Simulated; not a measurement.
# C₄H₁₂Cl₂In₂S₂: one molecule under many settings

Aim: run C₄H₁₂Cl₂In₂S₂ under a spread of inputs, and see what each costs and gives.

Method: the settings change from run to run; program: unnamed code, Gaussian basis.

## 1. The molecule

The geometry comes from an earlier relaxation with PBE0-D4 in a triple-zeta def2 set; it is a stationary point, not always the lowest conformer. In takes a core potential in def2 sets; no spin-orbit term is included.

SMILES `C[CH2][In@-]1([Cl])[SH+][In@-]([Cl])([CH2]C)[SH+]1`, 22 atoms, charge 0, spin multiplicity 1.

Atoms are counted from 1 here; the program's logs count them from 0.

Bond lengths: C1–C2 1.520 Å, C1–H11 1.094 Å, C1–H12 1.094 Å, C1–H13 1.094 Å, C2–In3 2.152 Å, C2–H14 1.092 Å, C2–H15 1.092 Å, In3–Cl4 2.335 Å, In3–S5 2.590 Å, In3–S10 2.590 Å, S5–In6 2.590 Å, S5–H16 1.345 Å, In6–Cl7 2.335 Å, In6–C8 2.152 Å, In6–S10 2.590 Å, C8–C9 1.520 Å, C8–H17 1.092 Å, C8–H18 1.092 Å and more. Angles: C2–C1–H11 112.2°, C2–C1–H12 111.3°, C2–C1–H13 112.1°, H11–C1–H12 106.8°, H11–C1–H13 107.3°, H12–C1–H13 106.8°, C1–C2–In3 113.4°, C1–C2–H14 111.4°, C1–C2–H15 111.4°, In3–C2–H14 106.6°, In3–C2–H15 106.6°, H14–C2–H15 107.0°, C2–In3–Cl4 128.4°, C2–In3–S5 111.7°, C2–In3–S10 111.8°, Cl4–In3–S5 103.1°, Cl4–In3–S10 103.1°, S5–In3–S10 92.5° and more.

## 2. wB97X/STO-3G

Options: atoms shaken by 0.15 Å, a point charge of 2.00 e beside it.

File in.yaml:

```yaml
crystal:
  periodic: [false, false, false]
  atoms:
    - {symbol: C, position_ang: [2.049256, -1.032037, -0.734998]}
    - {symbol: C, position_ang: [2.472179, -0.694454, -1.717800]}
    - {symbol: In, position_ang: [0.573659, 0.564201, -2.441787]}
    - {symbol: Cl, position_ang: [-0.192387, 1.512250, -4.564287]}
    - {symbol: S, position_ang: [-1.680481, -0.653197, -1.890172]}
    - {symbol: In, position_ang: [-2.440910, 0.926245, -0.065868]}
    - {symbol: Cl, position_ang: [-3.946156, 2.239029, -0.956382]}
    - {symbol: C, position_ang: [-1.942837, 0.302255, 2.000878]}
    - {symbol: C, position_ang: [-0.788143, -0.334176, 2.319686]}
    - {symbol: S, position_ang: [-0.136791, 2.194886, -0.544644]}
    - {symbol: H, position_ang: [1.443959, -1.618554, -0.145442]}
    - {symbol: H, position_ang: [3.261110, -1.488963, -0.472796]}
    - {symbol: H, position_ang: [2.253713, -0.399408, 0.173386]}
    - {symbol: H, position_ang: [2.946631, -0.025852, -2.123324]}
    - {symbol: H, position_ang: [2.205306, -1.444480, -2.557052]}
    - {symbol: H, position_ang: [-1.101214, -1.611250, -0.795391]}
    - {symbol: H, position_ang: [-3.197950, -0.310732, 2.064190]}
    - {symbol: H, position_ang: [-1.913873, 1.057134, 2.823699]}
    - {symbol: H, position_ang: [0.094466, 0.127704, 2.412511]}
    - {symbol: H, position_ang: [-0.959799, -1.322015, 1.894935]}
    - {symbol: H, position_ang: [-0.745208, -0.622342, 3.469247]}
    - {symbol: H, position_ang: [0.728637, 1.630683, 0.304081]}
basis:
  gaussian: {orbitals: STO-3G, point_charges: [{charge: 2.00, position_ang: [7.791, -0.357, -0.013]}]}
hamiltonian: {xc: {name: wB97X}}
output: {forces: true}
```

Run with:

```console
$ dft run in.yaml --threads 11 --pin off --events-out ev --progress --plain --max-ram 174080MiB --backend cpu
```

Log (excerpt; [...] marks lines left out):

```text
Functional definition: wB97X
  name "wB97X"
  cite "Chai & Head-Gordon, J. Chem. Phys. 128, 084106 (2008) doi:10.1063/1.2834918"
  cite "Becke, J. Chem. Phys. 107, 8554 (1997) doi:10.1063/1.475007"
[...]
  # The coefficients of nought are those of the uniform gas.
[...]
      + exact_x_lr(omega)
[...]
      + integral(e_c_pw_opposite_spin*poly(b97_u_opposite, 1, cos1, cos2, cos3, cos4))
1592 factors; integrals over basis functions are off by at most 9.0e-5 eV
440 factors; integrals over basis functions are off by at most 1.6e-6 eV
[...]
mean field -359883.57527937 eV, -13225.4774536680 hartree, gradient 2.8e-5 eV, S^2 0.000000; 0 other end points of the search recorded, 0 dependent functions left out
[...]
reference -359883.57524826 eV, -13225.4774525247 hartree; 100, 100 occupied and 22, 22 virtual orbitals, 1592 factors
Total energy: -359883.57524826 eV, -13225.4774525247 hartree
Atom 0 at     2.049256    -1.032037    -0.734998 Å, force     1.464822    -9.711983    38.375888 eV/Å
Atom 1 at     2.472179    -0.694454    -1.717800 Å, force    -4.460689     4.309071   -36.825878 eV/Å
Atom 2 at     0.573659     0.564201    -2.441787 Å, force    -2.170065     1.127872    -0.766479 eV/Å
Atom 3 at    -0.192387     1.512250    -4.564287 Å, force     0.911032    -0.789766     1.873517 eV/Å
Atom 4 at    -1.680481    -0.653197    -1.890172 Å, force     2.335141    -2.282543     3.549300 eV/Å
[...]
Atom 6 at    -3.946156     2.239029    -0.956382 Å, force    -0.495912     0.257326    -0.154265 eV/Å
Atom 7 at    -1.942837     0.302255     2.000878 Å, force   -12.285241     5.529834    -2.287295 eV/Å
Atom 8 at    -0.788143    -0.334176     2.319686 Å, force     1.029541   -10.373110     5.944253 eV/Å
Atom 9 at    -0.136791     2.194886    -0.544644 Å, force    -0.181407    -0.778760    -1.676220 eV/Å
Atom 10 at     1.443959    -1.618554    -0.145442 Å, force    -3.381868    -3.147134    -0.967708 eV/Å
Atom 11 at     3.261110    -1.488963    -0.472796 Å, force    -2.780006    -2.045394     2.900213 eV/Å
Atom 12 at     2.253713    -0.399408     0.173386 Å, force    -0.866986     1.672269    -0.914331 eV/Å
Atom 13 at     2.946631    -0.025852    -2.123324 Å, force     7.844310     8.180566    -3.268415 eV/Å
Atom 14 at     2.205306    -1.444480    -2.557052 Å, force     1.699757     0.995499     1.020616 eV/Å
Atom 15 at    -1.101214    -1.611250    -0.795391 Å, force    -1.556005     2.609391    -3.258705 eV/Å
Atom 16 at    -3.197950    -0.310732     2.064190 Å, force     5.779454     1.582713     0.908588 eV/Å
Atom 17 at    -1.913873     1.057134     2.823699 Å, force    -1.935649     0.885460    -1.391415 eV/Å
Atom 18 at     0.094466     0.127704     2.412511 Å, force     4.718835     2.577416    -2.125634 eV/Å
Atom 19 at    -0.959799    -1.322015     1.894935 Å, force     2.566245    -0.728974    -0.735114 eV/Å
Atom 20 at    -0.745208    -0.622342     3.469247 Å, force    -1.032926     0.241762    -2.017238 eV/Å
Atom 21 at     0.728637     1.630683     0.304081 Å, force    -0.042716    -0.280641     0.576612 eV/Å
Dipole moment:     0.209738    -0.833331     1.065071 e Å
```

It took 4.8 s on 11 threads of AMD EPYC 7R13, shared host; peak memory 0.99 GiB.

Largest force 39.613 eV/Å, dipole 6.57 D.

## 3. RPBE/def2-SVPD

Options: D3(BJ) dispersion.

File in.yaml:

```yaml
crystal:
  periodic: [false, false, false]
  atoms:
    - {symbol: C, position_ang: [2.333819, -1.021584, -0.399252]}
    - {symbol: C, position_ang: [2.274705, -0.533854, -1.837621]}
    - {symbol: In, position_ang: [0.462282, 0.527785, -2.306342]}
    - {symbol: Cl, position_ang: [-0.161589, 1.508852, -4.331155]}
    - {symbol: S, position_ang: [-1.642238, -0.824298, -1.633794]}
    - {symbol: In, position_ang: [-2.171799, 1.058694, 0.063891]}
    - {symbol: Cl, position_ang: [-3.876762, 2.257845, -0.988156]}
    - {symbol: C, position_ang: [-2.092960, 0.348956, 2.094097]}
    - {symbol: C, position_ang: [-0.815614, -0.407637, 2.420046]}
    - {symbol: S, position_ang: [-0.039850, 2.385072, -0.572456]}
    - {symbol: H, position_ang: [1.516656, -1.708833, -0.162794]}
    - {symbol: H, position_ang: [3.266776, -1.557800, -0.199342]}
    - {symbol: H, position_ang: [2.282550, -0.197444, 0.317758]}
    - {symbol: H, position_ang: [3.100962, 0.143783, -2.063231]}
    - {symbol: H, position_ang: [2.340431, -1.364728, -2.543445]}
    - {symbol: H, position_ang: [-0.984569, -1.578449, -0.734417]}
    - {symbol: H, position_ang: [-2.975731, -0.277233, 2.240420]}
    - {symbol: H, position_ang: [-2.212194, 1.224990, 2.735339]}
    - {symbol: H, position_ang: [0.075875, 0.211742, 2.287466]}
    - {symbol: H, position_ang: [-0.690630, -1.294823, 1.792960]}
    - {symbol: H, position_ang: [-0.811216, -0.751068, 3.459245]}
    - {symbol: H, position_ang: [0.711900, 1.819832, 0.389583]}
basis:
  gaussian: {orbitals: def2-SVPD}
hamiltonian: {xc: {name: RPBE}, dispersion: d3bj}
output: {forces: true}
```

Run with:

```console
$ dft run in.yaml --threads 11 --pin off --events-out ev --progress --plain --max-ram 174080MiB --backend cuda --devices 0, --max-vram 75GiB
```

Log (excerpt; [...] marks lines left out):

```text
Functional definition: RPBE
  name "RPBE"
  cite "Hammer, Hansen & Nørskov, Phys. Rev. B 59, 7413 (1999) doi:10.1103/PhysRevB.59.7413"
  cite "Perdew, Burke & Ernzerhof, Phys. Rev. Lett. 77, 3865 (1996) doi:10.1103/PhysRevLett.77.3865"
[...]
3242 factors; their error is unknown
[...]
mean field -61395.60409378 eV, -2256.2468350113 hartree, gradient 1.6e-5 eV, S^2 0.000000; 0 other end points of the search recorded, 0 dependent functions left out
[...]
reference -61395.60417254 eV, -2256.2468379056 hartree; 72, 72 occupied and 276, 276 virtual orbitals, 3242 factors
Total energy: -61400.41689392 eV, -2256.4237021541 hartree
Atom 0 at     2.333819    -1.021584    -0.399252 Å, force    -0.088228     0.089444    -0.142506 eV/Å
Atom 1 at     2.274705    -0.533854    -1.837621 Å, force    -0.056509    -0.016296     0.140779 eV/Å
[...]
Atom 12 at     2.282550    -0.197444     0.317758 Å, force    -0.041388     0.364309     0.290312 eV/Å
Atom 13 at     3.100962     0.143783    -2.063231 Å, force     0.324856     0.326691    -0.101664 eV/Å
Atom 14 at     2.340431    -1.364728    -2.543445 Å, force    -0.016384    -0.349240    -0.317024 eV/Å
Atom 15 at    -0.984569    -1.578449    -0.734417 Å, force     0.252998    -0.211137     0.329106 eV/Å
Atom 16 at    -2.975731    -0.277233     2.240420 Å, force    -0.387564    -0.268547     0.016639 eV/Å
Atom 17 at    -2.212194     1.224990     2.735339 Å, force    -0.045398     0.404867     0.238335 eV/Å
Atom 18 at     0.075875     0.211742     2.287466 Å, force     0.369058     0.275125    -0.080146 eV/Å
Atom 19 at    -0.690630    -1.294823     1.792960 Å, force     0.044028    -0.364242    -0.289913 eV/Å
Atom 20 at    -0.811216    -0.751068     3.459245 Å, force    -0.012423    -0.143910     0.457552 eV/Å
Atom 21 at     0.711900     1.819832     0.389583 Å, force     0.235821    -0.246623     0.316913 eV/Å
Dipole moment:     0.822795    -0.770183     1.087064 e Å
```

Wall time 4.8 s (1 × H100 with 11 threads of AMD EPYC 7R13, shared host); peak host memory 0.95 GiB.

Largest force 0.750 eV/Å, dipole 7.52 D.

## 4. RPA/ANO-RCC-VTZP

Set apart from the defaults: atoms shaken by 0.03 Å.

File in.yaml:

```yaml
crystal:
  periodic: [false, false, false]
  atoms:
    - {symbol: C, position_ang: [2.300271, -1.018077, -0.404352]}
    - {symbol: C, position_ang: [2.257965, -0.534320, -1.820202]}
    - {symbol: In, position_ang: [0.505761, 0.526000, -2.302304]}
    - {symbol: Cl, position_ang: [-0.177241, 1.497453, -4.325654]}
    - {symbol: S, position_ang: [-1.646922, -0.866038, -1.580537]}
    - {symbol: In, position_ang: [-2.167370, 1.068904, 0.067808]}
    - {symbol: Cl, position_ang: [-3.899881, 2.232724, -1.035735]}
    - {symbol: C, position_ang: [-2.065335, 0.361677, 2.125335]}
    - {symbol: C, position_ang: [-0.864719, -0.408501, 2.398421]}
    - {symbol: S, position_ang: [-0.066627, 2.348546, -0.541645]}
    - {symbol: H, position_ang: [1.551639, -1.673128, -0.167708]}
    - {symbol: H, position_ang: [3.331901, -1.584518, -0.243205]}
    - {symbol: H, position_ang: [2.277933, -0.184202, 0.334230]}
    - {symbol: H, position_ang: [3.128588, 0.153937, -2.030950]}
    - {symbol: H, position_ang: [2.326438, -1.357774, -2.553819]}
    - {symbol: H, position_ang: [-0.998143, -1.530879, -0.772135]}
    - {symbol: H, position_ang: [-3.020268, -0.362935, 2.262829]}
    - {symbol: H, position_ang: [-2.227940, 1.198948, 2.754117]}
    - {symbol: H, position_ang: [0.085670, 0.204186, 2.328315]}
    - {symbol: H, position_ang: [-0.708499, -1.254698, 1.736505]}
    - {symbol: H, position_ang: [-0.834585, -0.717929, 3.518845]}
    - {symbol: H, position_ang: [0.675292, 1.841368, 0.381251]}
basis:
  gaussian: {orbitals: ANO-RCC-VTZP}
hamiltonian: {xc: {name: HF}}
correlation: {method: rpa}
```

The command is unchanged.

Log:

```text
Functional definition: HF
  name "HF"
  cite "Fock, Z. Phys. 61, 126 (1930) doi:10.1007/BF01340294"
  parent pbe
  exchange = exact_x
  correlation = 0
3610 factors; integrals over basis functions are off by at most 9.6e-4 eV
mean field evaluation 1: about -371000.8696 eV, gradient 4.9e1 eV
mean field evaluation 2: about -371001.0807 eV, gradient 4.9e1 eV
mean field evaluation 4: about -371007.9553 eV, gradient 6.4e0 eV
mean field evaluation 8: about -371008.0927 eV, gradient 4.5e-1 eV
mean field -371008.09393302 eV, -13634.2959737204 hartree, gradient 2.5e-6 eV, S^2 0.000000; 0 other end points of the search recorded, 0 dependent functions left out
60 core orbitals not correlated: weight in the atoms' cores, before any rotation towards them, 1.000 or more for the frozen orbitals, at most 0.000 for the correlated occupied ones
reference -371008.09393302 eV, -13634.2959737204 hartree; 40, 40 occupied and 460, 460 virtual orbitals, 3610 factors
Total energy: -371082.31476624 eV, -13637.0235390322 hartree
Relativity: scalar
```

Run time: 20 s. Hardware: 1 × H100 with 11 threads of AMD EPYC 7R13, shared host; peak host memory 5.5 GiB.

## 5. RPBE/ANO-RCC-VTZP

This run has the search for lower states set to off.

File in.yaml:

```yaml
crystal:
  periodic: [false, false, false]
  atoms:
    - {symbol: C, position_ang: [2.333819, -1.021584, -0.399252]}
    - {symbol: C, position_ang: [2.274705, -0.533854, -1.837621]}
    - {symbol: In, position_ang: [0.462282, 0.527785, -2.306342]}
    - {symbol: Cl, position_ang: [-0.161589, 1.508852, -4.331155]}
    - {symbol: S, position_ang: [-1.642238, -0.824298, -1.633794]}
    - {symbol: In, position_ang: [-2.171799, 1.058694, 0.063891]}
    - {symbol: Cl, position_ang: [-3.876762, 2.257845, -0.988156]}
    - {symbol: C, position_ang: [-2.092960, 0.348956, 2.094097]}
    - {symbol: C, position_ang: [-0.815614, -0.407637, 2.420046]}
    - {symbol: S, position_ang: [-0.039850, 2.385072, -0.572456]}
    - {symbol: H, position_ang: [1.516656, -1.708833, -0.162794]}
    - {symbol: H, position_ang: [3.266776, -1.557800, -0.199342]}
    - {symbol: H, position_ang: [2.282550, -0.197444, 0.317758]}
    - {symbol: H, position_ang: [3.100962, 0.143783, -2.063231]}
    - {symbol: H, position_ang: [2.340431, -1.364728, -2.543445]}
    - {symbol: H, position_ang: [-0.984569, -1.578449, -0.734417]}
    - {symbol: H, position_ang: [-2.975731, -0.277233, 2.240420]}
    - {symbol: H, position_ang: [-2.212194, 1.224990, 2.735339]}
    - {symbol: H, position_ang: [0.075875, 0.211742, 2.287466]}
    - {symbol: H, position_ang: [-0.690630, -1.294823, 1.792960]}
    - {symbol: H, position_ang: [-0.811216, -0.751068, 3.459245]}
    - {symbol: H, position_ang: [0.711900, 1.819832, 0.389583]}
basis:
  gaussian: {orbitals: ANO-RCC-VTZP}
hamiltonian: {xc: {name: RPBE}}
scf: {lower_state_search: off}
output: {forces: true}
```

Same command.

Log (excerpt; [...] marks lines left out):

```text
Functional definition: RPBE
  name "RPBE"
  cite "Hammer, Hansen & Nørskov, Phys. Rev. B 59, 7413 (1999) doi:10.1103/PhysRevB.59.7413"
  cite "Perdew, Burke & Ernzerhof, Phys. Rev. Lett. 77, 3865 (1996) doi:10.1103/PhysRevLett.77.3865"
[...]
4110 factors; their error is unknown
[...]
mean field -371257.17448757 eV, -13643.4495152672 hartree, gradient 7.7e-6 eV, S^2 0.000000; 0 other end points of the search recorded, 0 dependent functions left out
[...]
reference -371257.17459235 eV, -13643.4495191175 hartree; 100, 100 occupied and 460, 460 virtual orbitals, 4110 factors
Total energy: -371257.17459235 eV, -13643.4495191175 hartree
Relativity: scalar
Atom 0 at     2.333819    -1.021584    -0.399252 Å, force     0.034741    -0.079098     0.192168 eV/Å
Atom 1 at     2.274705    -0.533854    -1.837621 Å, force     0.209902    -0.063716    -0.130618 eV/Å
[...]
Atom 14 at     2.340431    -1.364728    -2.543445 Å, force     0.018312    -0.177809    -0.169681 eV/Å
Atom 15 at    -0.984569    -1.578449    -0.734417 Å, force     0.113666    -0.162728     0.162747 eV/Å
Atom 16 at    -2.975731    -0.277233     2.240420 Å, force    -0.207348    -0.129086     0.033197 eV/Å
Atom 17 at    -2.212194     1.224990     2.735339 Å, force    -0.041092     0.197967     0.141064 eV/Å
Atom 18 at     0.075875     0.211742     2.287466 Å, force     0.191342     0.108682     0.003166 eV/Å
Atom 19 at    -0.690630    -1.294823     1.792960 Å, force     0.037151    -0.194945    -0.096957 eV/Å
Atom 20 at    -0.811216    -0.751068     3.459245 Å, force     0.008399    -0.085378     0.246970 eV/Å
Atom 21 at     0.711900     1.819832     0.389583 Å, force     0.151761    -0.085823     0.188248 eV/Å
Dipole moment:     0.802573    -0.751256     1.060351 e Å
Checks for a lower state left out: stability, starts, cluster_reference, orbital_swaps, neighbouring_geometries, increment
```

Run time: 10 s. Hardware: 1 × H100 with 11 threads of AMD EPYC 7R13, shared host; peak host memory 1.9 GiB.

Largest force 0.637 eV/Å, dipole 7.34 D.

## 6. wPBEh/x2c-TZVPPall

Set apart from the defaults: charge -1, multiplicity 2.

Edit in.yaml of step 5 so:

```diff
@@ -26,5 +26,6 @@
 basis:
-  gaussian: {orbitals: ANO-RCC-VTZP}
-hamiltonian: {xc: {name: RPBE}}
-scf: {lower_state_search: off}
+  gaussian: {orbitals: x2c-TZVPPall}
+total_charge: -1
+magnetization: {spin_polarized: true, initial_magnetization: 1}
+hamiltonian: {xc: {name: wPBEh}}
 output: {forces: true}
```

Same command.

Log (excerpt; [...] marks lines left out):

```text
Functional definition: wPBEh
  name "wPBEh"
  cite "Heyd, Scuseria & Ernzerhof, J. Chem. Phys. 118, 8207 (2003) doi:10.1063/1.1564060"
  cite "Krukau, Vydrov, Izmaylov & Scuseria, J. Chem. Phys. 125, 224106 (2006) doi:10.1063/1.2404663"
  cite "Heyd & Scuseria, J. Chem. Phys. 120, 7274 (2004) doi:10.1063/1.1668634"
  cite "Ernzerhof & Perdew, J. Chem. Phys. 109, 3313 (1998) doi:10.1063/1.476928"
  cite "Perdew, Burke & Ernzerhof, Phys. Rev. Lett. 77, 3865 (1996) doi:10.1103/PhysRevLett.77.3865"
  parent pbe
[...]
4014 factors; their error is unknown
194 factors; integrals over basis functions are off by at most 2.4e-7 eV
[...]
mean field -371230.31485272 eV, -13642.4624418923 hartree, gradient 3.1e-5 eV, S^2 0.752402; 8 other end points of the search recorded, 0 dependent functions left out
[...]
Atom 12 at     2.282550    -0.197444     0.317758 Å, force    -0.046272     0.057196     0.024291 eV/Å
Atom 13 at     3.100962     0.143783    -2.063231 Å, force     0.070208     0.023625     0.014270 eV/Å
Atom 14 at     2.340431    -1.364728    -2.543445 Å, force     0.021785    -0.069744    -0.015672 eV/Å
Atom 15 at    -0.984569    -1.578449    -0.734417 Å, force     0.085008    -0.188442     0.136584 eV/Å
Atom 16 at    -2.975731    -0.277233     2.240420 Å, force    -0.033177    -0.058526     0.034539 eV/Å
Atom 17 at    -2.212194     1.224990     2.735339 Å, force     0.014514     0.035384     0.064096 eV/Å
Atom 18 at     0.075875     0.211742     2.287466 Å, force     0.038866     0.038880    -0.053004 eV/Å
Atom 19 at    -0.690630    -1.294823     1.792960 Å, force     0.008961    -0.022087    -0.073709 eV/Å
Atom 20 at    -0.811216    -0.751068     3.459245 Å, force     0.058849    -0.042189     0.037258 eV/Å
Atom 21 at     0.711900     1.819832     0.389583 Å, force     0.158350    -0.039524     0.185233 eV/Å
Dipole moment:     0.587079    -0.549827     0.775515 e Å
```

Run time: 18 s. Hardware: 1 × H100 with 11 threads of AMD EPYC 7R13, shared host; peak host memory 2.6 GiB.

Largest force 1.303 eV/Å, ⟨S²⟩ 0.752.

## 7. PBE0/STO-3G

This run has charge -1, multiplicity 2, D3(BJ) dispersion.

Edit in.yaml of step 6 so:

```diff
@@ -26,6 +26,5 @@
 basis:
-  gaussian: {orbitals: x2c-TZVPPall}
+  gaussian: {orbitals: STO-3G}
 total_charge: -1
 magnetization: {spin_polarized: true, initial_magnetization: 1}
-hamiltonian: {xc: {name: wPBEh}}
-output: {forces: true}
+hamiltonian: {xc: {name: PBE0}, dispersion: d3bj}
```

Run with:

```console
$ dft run in.yaml --threads 11 --pin off --events-out ev --progress --plain --max-ram 174080MiB --backend cpu
```

Log (excerpt; [...] marks lines left out):

```text
Functional definition: PBE0
  name "PBE0"
  cite "Adamo & Barone, J. Chem. Phys. 110, 6158 (1999) doi:10.1063/1.478522"
  cite "Perdew, Burke & Ernzerhof, Phys. Rev. Lett. 77, 3865 (1996) doi:10.1103/PhysRevLett.77.3865"
  parent pbe
[...]
1589 factors; integrals over basis functions are off by at most 1.1e-4 eV
[...]
mean field -359853.44516118 eV, -13224.3701922477 hartree, gradient 3.0e-5 eV, S^2 0.752075; 6 other end points of the search recorded, 0 dependent functions left out
reference -359853.44518872 eV, -13224.3701932597 hartree; 101, 100 occupied and 21, 22 virtual orbitals, 1589 factors
Total energy: -359854.23054287 eV, -13224.3990544922 hartree
```

Run time: 11 s. Hardware: 11 threads of AMD EPYC 7R13, shared host; peak memory 1.2 GiB.

⟨S²⟩ 0.752.

(Part 1 of 2 ends here.)
